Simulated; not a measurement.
# Tl: superlattices, part 3 of 4

Aim: for Tl, find the formation energy and gap of short-period superlattices.

DFT PBE, scalar-relativistic, plane waves, PAW. Earlier steps stand in the parts before.

### 14 The log goes on: superlattice of 2 and 4 planes along [0 0 1]

The log, continued:

```text
SCF iter   2: F=—  HF=-39623.312974 eV  |F-HF|=—  |Δ(HF+E_count)|=   1.51e-4  Δρ=1.64e-4  dr2=1.23e-3  ethr=1.00e-5  ⟨swp⟩=1.0  Hψ=3105  notcnv=0
SCF iter   3: F=—  HF=-39623.312924 eV  |F-HF|=—  |Δ(HF+E_count)|=   5.00e-5  Δρ=8.59e-5  dr2=5.27e-4  ethr=1.66e-6  ⟨swp⟩=1.0  Hψ=3108  notcnv=0
SCF iter   4: F=—  HF=-39623.312903 eV  |F-HF|=—  |Δ(HF+E_count)|=   2.16e-5  Δρ=2.85e-5  dr2=5.69e-6  ethr=7.13e-7  ⟨swp⟩=1.1  Hψ=3112  notcnv=0
SCF iter   5: F=—  HF=-39623.312895 eV  |F-HF|=—  |Δ(HF+E_count)|=   7.33e-6  Δρ=7.78e-6  dr2=1.33e-7  ethr=7.70e-9  ⟨swp⟩=1.9  Hψ=3420  notcnv=0
SCF iter   6: F=-39623.312895 eV  HF=-39623.312895 eV  |F-HF|=8.36e-9  |Δ(HF+E_count)|=   4.95e-9  Δρ=1.92e-6  dr2=1.58e-8  ethr=8.27e-11  ⟨swp⟩=5.1  Hψ=10107  notcnv=0
SCF 5 converged in 6 iterations: F = -39623.312895 eV  dr2 = 1.58e-8
relax step   5: F+E_penalty+E_count = -39623.31289523 eV  Δ(F+E_penalty+E_count) = -1.039e-4 eV  max|allowed force component| = 4.403e-3 eV/Å  Δτ_max = 0.0020 Å  P = +0.018 GPa  Ω = 147.077 Å³  energy of the carried Pulay correction = +1.475e-3 eV  (6 SCF iters, dr2 threshold 6.12e-8 eV, accepted)
Initial wavefunctions: pseudopotential atomic-orbital guess (no wavefunctions were taken with the density)
iter 1 solved again at ethr=7.52e-7 eV; its pass at ethr=3.10e-3 eV (dr2=5.56e-4 eV) is discarded
SCF iter   1: F=—  HF=-39623.311507 eV  |F-HF|=—  |Δ(HF+E_count)|=         —  Δρ=7.45e-5  dr2=1.30e-6  ethr=7.52e-7  ⟨swp⟩=2.6  Hψ=18964  notcnv=0
eigensolver tolerance schedule: the retry pair's looser diagonalisation over-reported the residual by 425.79 of it (diagonalisation noise at 0.12 of the residual, at the tolerance the schedule requests for it); recorded, not acted on — ethr = c·dr2/N_el stays at c = 1.0e-1
preconditioner: auto → Kerker (q_TF=auto, 2.433 Å⁻¹)  [metal: Δε(μ)=0.001 eV  Ē_g=7.910 eV  σ=0.100 eV  W_gap=0.01  n_scr=40 (ndim 8)  ℏωp=19.8 eV  f_vac=0.000  D(μ)=6.37/eV (n_scr^D=66)]
SCF iter   2: F=—  HF=-39623.311502 eV  |F-HF|=—  |Δ(HF+E_count)|=   4.97e-6  Δρ=3.91e-5  dr2=3.13e-7  ethr=1.76e-9  ⟨swp⟩=2.0  Hψ=5487  notcnv=0
SCF iter   3: F=—  HF=-39623.311502 eV  |F-HF|=—  |Δ(HF+E_count)|=   5.44e-7  Δρ=5.04e-6  dr2=1.48e-8  ethr=4.24e-10  ⟨swp⟩=2.1  Hψ=4433  notcnv=0
SCF iter   4: F=—  HF=-39623.311502 eV  |F-HF|=—  |Δ(HF+E_count)|=   9.44e-9  Δρ=7.15e-7  dr2=6.33e-9  ethr=2.00e-11  ⟨swp⟩=2.0  Hψ=4490  notcnv=0
SCF iter   5: F=—  HF=-39623.311502 eV  |F-HF|=—  |Δ(HF+E_count)|=  2.40e-10  Δρ=2.79e-7  dr2=3.75e-10  ethr=8.55e-12  ⟨swp⟩=1.1  Hψ=3110  notcnv=0
SCF iter   6: F=—  HF=-39623.311502 eV  |F-HF|=—  |Δ(HF+E_count)|=  1.46e-11  Δρ=1.29e-7  dr2=1.12e-10  ethr=1.00e-12  ⟨swp⟩=4.2  Hψ=10070  notcnv=0
SCF iter   7: F=-39623.311502 eV  HF=-39623.311502 eV  |F-HF|=7.28e-12  |Δ(HF+E_count)|=    0.00e0  Δρ=2.73e-8  dr2=1.03e-11  ethr=1.00e-12  ⟨swp⟩=4.0  Hψ=8106  notcnv=0
SCF 6 converged in 7 iterations: F = -39623.311502 eV  dr2 = 1.03e-11
relax step   6: F+E_penalty+E_count = -39623.31150221 eV  Δ(F+E_penalty+E_count) = +1.393e-3 eV  max|allowed force component| = 4.409e-3 eV/Å  Δτ_max = 0.0000 Å  P = +0.014 GPa  Ω = 147.077 Å³  stress off target by 3.58e-2 GPa  SCF on the basis re-selected at this cell (its energy is not comparable with the rows above)  (7 SCF iters)
basis re-selected at this cell: Δ(F+E_penalty+E_count) = +1.393e-3 eV, ΔP = -0.003 GPa vs the last step (what re-selecting the basis moved, of the pressure what is left beyond the Pulay correction that the steps carried, after the strain that the cell walked since its last selection, with what the two solves' SCF thresholds leave and, on support functions, any second-order correction that the steps lacked; it is no measure of the basis error at this ecutwfc). This SCF's stress stands 3.58e-2 GPa from its target on what of the cell is left free (relax.cell.stress_tol is 5.00e-2 GPa) and its largest allowed force component is 4.41e-3 eV/Å (relax.f_tol is 1.00e-2 eV/Å): within both
SCF converged after 7 iterations
Free energy (F): -39623.311502 eV
Harris-Foulkes:  -39623.311502 eV  (|F-HF|=7.28e-12)
Internal energy: -39623.279670 eV  (E = F + TS)
E sigma→0 (E₀):  -39623.295586 eV
Entropy (-TS):   -0.031833 eV (-5.305 meV/atom)
Fermi energy:    13.089371 eV
--- Per-component energies (eV) ---
  E_band       = -357.532334
  E_kinetic    = 1997.237344
  E_local      = -4187.082685  (includes V_loc(G=0)·N_el)
  E_nonlocal   = 955.766811
  E_hartree    = 1396.760313
  E_xc         = -1106.159369
  E_vxc        = -1045.852957  (∫ρ·V_xc dr)
  E_paw        = -32146.949576  (= ΣΔE_a)
  E_vpaw       = -871.121648  (= ΣTr[D̂ρ^β])
  E_aug_tail   = 0.000167  (compensation charges beyond the density's cutoff)
  E_ewald      = -6532.852675
  E_smearing   = -0.031833  (= −TS)
  E_closure    = -0.000000  (closes the sum)
  Σ components = -39623.311502   (vs F -39623.311502, Δ=0.00e0)
--- Forces (eV/Å), atoms counted from 1 ---
  atom   1  Tl     0.00000000    -0.00000000    -0.00055139
  atom   2  Tl    -0.00000000     0.00000000     0.00055139
  atom   3  Zr     0.00000000     0.00000000     0.00162076
  atom   4  Zr    -0.00000000    -0.00000000    -0.00440902
  atom   5  Zr     0.00000000     0.00000000     0.00440902
  atom   6  Zr    -0.00000000    -0.00000000    -0.00162076
  max |Σ_I F_I| component: 2.31e-18 eV/Å
--- Stress (GPa, compression-positive) ---
        0.003854       0.000000      -0.000000
        0.000000       0.003854      -0.000000
       -0.000000      -0.000000       0.035752
  P = ⅓ Tr σ = 0.0145 GPa (0.145 kbar)
--- Band table (eV; the first three rows and the last of 69) ---
  k-point 0: bands = ["-35.9573", "-35.9549", "-35.7318", "-35.6631", "-14.3363", "-14.2162", "-13.7954", "-13.6724", "-13.6724", "-13.6690", "-13.6690", "-13.4744", "-13.4744", "-13.4572", "-13.4053", "-13.4053", "1.0151", "1.1818", "1.2695", "1.2695", "1.3008", "1.3008", "1.5660", "1.5660", "1.7603", "1.7603", "2.9427", "4.9637", "7.8052", "9.2261", "9.2657", "10.2339", "11.4548", "13.6516", "13.6516", "13.6973", "13.6973", "13.7774", "13.7966", "13.9196", "13.9196", "14.2907", "14.2907", "14.3635", "15.2145"]
  k-point 1: bands = ["-35.9573", "-35.9549", "-35.7318", "-35.6631", "-14.3363", "-14.2163", "-13.7954", "-13.6724", "-13.6724", "-13.6690", "-13.6690", "-13.4744", "-13.4744", "-13.4572", "-13.4053", "-13.4053", "1.0151", "1.1818", "1.2695", "1.2695", "1.3008", "1.3008", "1.5660", "1.5660", "1.7603", "1.7603", "2.9430", "4.9603", "7.8994", "8.7513", "9.7238", "10.2037", "11.4316", "13.6526", "13.6526", "13.6685", "13.6973", "13.6973", "13.8047", "13.9180", "13.9180", "14.2908", "14.2908", "14.3475", "15.2492"]
  k-point 2: bands = ["-35.9573", "-35.9549", "-35.7318", "-35.6631", "-14.3363", "-14.2163", "-13.7954", "-13.6724", "-13.6724", "-13.6690", "-13.6690", "-13.4744", "-13.4744", "-13.4572", "-13.4053", "-13.4053", "1.0151", "1.1818", "1.2695", "1.2695", "1.3008", "1.3008", "1.5660", "1.5660", "1.7603", "1.7603", "2.9434", "4.9570", "8.0573", "8.4535", "10.0143", "10.1042", "11.4050", "13.5753", "13.6537", "13.6537", "13.6972", "13.6972", "13.8053", "13.9163", "13.9163", "14.2909", "14.2909", "14.3380", "15.2510"]
  k-point 68: bands = ["-35.8812", "-35.8812", "-35.6402", "-35.6402", "-14.1491", "-14.1491", "-14.0862", "-14.0862", "-14.0721", "-14.0497", "-13.8329", "-13.7815", "-13.7815", "-13.6989", "-13.5496", "-13.5496", "1.1342", "1.2239", "1.2239", "1.4297", "1.4297", "1.4622", "1.5251", "1.6029", "1.7436", "1.7436", "8.5245", "8.5245", "11.2142", "11.3090", "11.6138", "11.6138", "11.6706", "11.6706", "11.7974", "11.8971", "12.2708", "12.5180", "12.5180", "13.2159", "13.2159", "14.0911", "14.0911", "14.0958", "15.0046"]
--- Relaxed structure (5 steps of the walk, 4 accepted, 1 SCFs on fresh bases) ---
  F+E_penalty+E_count = -39623.31150221 eV   max|allowed force component| = 4.409e-3 eV/Å   (the final SCF, on the basis selected at the relaxed cell)
  cell:  # Å, volume = 147.0768 Å³
    - [3.326416958318085, -1.018089319319235e-33, -7.562793411478456e-18]
    - [-1.6632084791590425, 2.8807615894828236, 3.781396705739228e-18]
    - [-3.4211465659156124e-17, 6.631897670970483e-33, 15.348300085508455]
  atoms:
    - { symbol: Tl, position: [0.33333333333333337, 0.6666666666666667, 0.07839622831966465] }
    - { symbol: Tl, position: [0.6666666666666667, 0.33333333333333337, 0.2549371050136688] }
    - { symbol: Zr, position: [0.33333333333333337, 0.6666666666666667, 0.42323019939356604] }
    - { symbol: Zr, position: [0.6666666666666667, 0.33333333333333337, 0.5832601216973703] }
    - { symbol: Zr, position: [0.33333333333333337, 0.6666666666666667, 0.7500732116359633] }
    - { symbol: Zr, position: [0.6666666666666667, 0.33333333333333337, 0.9101031339397675] }
--- Löwdin populations: 6 sites ---
  site symbol       q [e]
     0     Tl     13.1667
     1     Tl     13.1667
     2     Zr     11.7647
     3     Zr     11.9053
     4     Zr     11.9053
     5     Zr     11.7647
  spilling = 0.004411 (of n_electrons = 74.000000)
```

Wall time 95 s (2 threads of Arm Neoverse V1, shared host); peak memory 0.68 GiB.

Relaxation path:

| step | energy from step 1 (eV/cell) | largest force component (eV/Å) | pressure (GPa) | volume (Å³) |
| --- | --- | --- | --- | --- |
| 1 | 0.0000 | 0.4420 | -4.41 | 155.44 |
| 2x | 0.0332 | 0.7822 | 6.14 | 138.69 |
| 3 | -0.1907 | 0.0915 | -0.57 | 148.01 |
| 4 | -0.1943 | 0.0117 | 0.14 | 146.84 |
| 5 | -0.1944 | 0.0044 | 0.02 | 147.08 |
| 6 | -0.1930 | 0.0044 | 0.01 | 147.08 |

Step 1 is the start. Step 6 repeats the geometry before on a plane-wave basis chosen anew for that cell, so the energy can jump there without any move; the table keeps such jumps. 1 step was tried and not accepted (marked x).

| input's cell | before | after | change |
| --- | --- | --- | --- |
| a (Å) | 3.411 | 3.326 | -2.5 % |
| b (Å) | 3.411 | 3.326 | -2.5 % |
| c (Å) | 15.429 | 15.348 | -0.5 % |
| volume (Å³/atom) | 25.91 | 24.51 | -5.4 % |

The largest move, 0.10 Å, apart from the change of the cell, is shared by several atoms, Zr6 among them.

Site by site:

| atom | Löwdin electrons |
| --- | --- |
| Tl1 | 13.17 |
| Tl2 | 13.17 |
| Zr3 | 11.76 |
| Zr4 | 11.91 |
| Zr5 | 11.91 |
| Zr6 | 11.76 |

The Löwdin counts miss 0.33 of the 74 electrons, which the atomic orbitals do not span, so they are no charges.

### 15 A further run, with the input changed

input.yaml reads:

```yaml
crystal:
  lattice:
    - [3.3264169583, 0.0, 0.0]
    - [-1.6632084792, 2.8807615895, 0.0]
    - [0.0, 0.0, 15.3483000855]
  atoms:
    - { symbol: Tl, position: [0.3333333333, 0.6666666667, 0.0783962283] }
    - { symbol: Tl, position: [0.6666666667, 0.3333333333, 0.254937105] }
    - { symbol: Zr, position: [0.3333333333, 0.6666666667, 0.4232301994] }
    - { symbol: Zr, position: [0.6666666667, 0.3333333333, 0.5832601217] }
    - { symbol: Zr, position: [0.3333333333, 0.6666666667, 0.7500732116] }
    - { symbol: Zr, position: [0.6666666667, 0.3333333333, 0.9101031339] }
basis:
  ecutwfc: 420
  ecutrho_ratio: 2
kpoints:
  mp_grid: { grid: [12, 12, 4] }
hamiltonian:
  xc: pbe
scf:
  occupations: { method: gaussian, width: 0.1 }
  max_iter: 80
output:
  forces: true
  eigenvalues: true
  stress: true
```

Launch:

```
$ dft run input.yaml --threads 2 --pin off --max-ram 5120MiB --backend cpu --events-out ev --progress --plain --runs-dir out
```

Output, shortened:

```text
Warning: basis.ecutrho_ratio = 2 (ecutrho = 840 eV) is below the records' recommended 1680 eV
settings of this run that can trade accuracy for cost: basis.ecutrho_ratio < 4. Do not mix this run's numbers with those of runs without the same settings; the input reference describes each key
Warning: RAYON_NUM_THREADS=2 ignored (pool sized by the plan → 2); use --threads N
[...]
[... 2 set-up lines as earlier in the session ...]
[...]
  atom   5  Zr    -0.00000000     0.00000000     0.00436917
  atom   6  Zr     0.00000000    -0.00000000    -0.00202109
[...]
--- Stress (GPa, compression-positive) ---
        0.019846      -0.000000      -0.000000
       -0.000000       0.019846      -0.000000
       -0.000000      -0.000000       0.055377
  P = ⅓ Tr σ = 0.0317 GPa (0.317 kbar)
--- Band table (eV; the first three rows and the last of 69) ---
[...]
settings of this run that can trade accuracy for cost: basis.ecutrho_ratio < 4. Do not mix this run's numbers with those of runs without the same settings; the input reference describes each key
```

It took 20 s on 2 threads of Arm Neoverse V1, shared host; peak memory 0.65 GiB.

### 16 A look at that input

The run converged and reported no error, with warnings (cutoff below recommended). Its log warns: «basis.ecutrho_ratio = 2 (ecutrho = 840 eV) is below the records' recommended 1680 eV»

Look at the input: basis.ecutrho_ratio is 2. The risk: density grid too coarse. No harm here: the energy lies within 1 meV an atom of the sound run's.

To undo it: delete basis.ecutrho_ratio (the default then holds).

| run | ending | energy change | pressure (GPa) | gap (eV) | force (eV/Å) | cycles | time |
| --- | --- | --- | --- | --- | --- | --- | --- |
| step 13 | converged | 0 | 0.0 | 0.00 | 0.00 | - | 95 s |
| altered | converged | -0.1 meV/atom | 0.0 | 0.00 | 0.00 | 8 | 20 s |

Changing the numerical grids leaves the energy as it was (-0.1 meV/atom).

Read-outs of the relaxation:

```
formation energy (meV/atom) : 58.4
volume (Å³/atom)            : 24.51
gap on the mesh (eV)        : 0
```

### 17 The 1/2 superlattice along [001]

It is made as the one before and holds 2 Tl, 4 Zr.

The cell holds 2 Tl, 4 Zr: a = 3.411 Å, b = 3.411 Å, c = 15.429 Å, α = 90.00°, β = 90.00°, γ = 120.00°.

### 18 The relaxation run

input.yaml reads:

```yaml
crystal:
  lattice:
    - [3.4107473062, 0.0, 0.0]
    - [-1.7053736531, 2.9537938131, 0.0]
    - [0.0, 0.0, 15.4290429462]
  atoms:
    - { symbol: Tl, position: [0.3333333333, 0.6666666667, 0.0833333333] }
    - { symbol: Zr, position: [0.6666666667, 0.3333333333, 0.25] }
    - { symbol: Zr, position: [0.3333333333, 0.6666666667, 0.4166666667] }
    - { symbol: Tl, position: [0.6666666667, 0.3333333333, 0.5833333333] }
    - { symbol: Zr, position: [0.3333333333, 0.6666666667, 0.75] }
    - { symbol: Zr, position: [0.6666666667, 0.3333333333, 0.9166666667] }
basis:
  ecutwfc: 420
kpoints:
  mp_grid: { grid: [12, 12, 4] }
hamiltonian:
  xc: pbe
scf:
  occupations: { method: gaussian, width: 0.1 }
output:
  forces: true
  stress: true
  eigenvalues: true
  populations: true
relax:
  adjacent_minimum: "off"
  f_tol: 0.01
  max_steps: 45
  cell: { stress_tol: 0.05 }
```

Launch:

```
$ dft run input.yaml --threads 2 --pin off --max-ram 5120MiB --backend cpu --events-out ev --progress --plain --runs-dir out
```

Output, shortened:

```text
Warning: RAYON_NUM_THREADS=2 ignored (pool sized by the plan → 2); use --threads N
[...]
[... 4 set-up lines as earlier in the session ...]
[...]
Crystal: 6 atoms, lattice volume = 155.442 Å³
[...]
relax step   4: F+E_penalty+E_count = -39623.77867812 eV  Δ(F+E_penalty+E_count) = -2.207e-2 eV  max|allowed force component| = 6.817e-2 eV/Å  Δτ_max = 0.0217 Å  P = +0.190 GPa  Ω = 144.400 Å³  energy of the carried Pulay correction = +1.958e-3 eV  (6 SCF iters, dr2 threshold 6.00e-7 eV, accepted)
[...]
SCF iter   2: F=—  HF=-39623.779925 eV  |F-HF|=—  |Δ(HF+E_count)|=   2.34e-4  Δρ=2.97e-4  dr2=1.20e-3  ethr=3.95e-6  ⟨swp⟩=1.0  Hψ=2565  notcnv=0
```

(Part 3 of 4 ends here.)
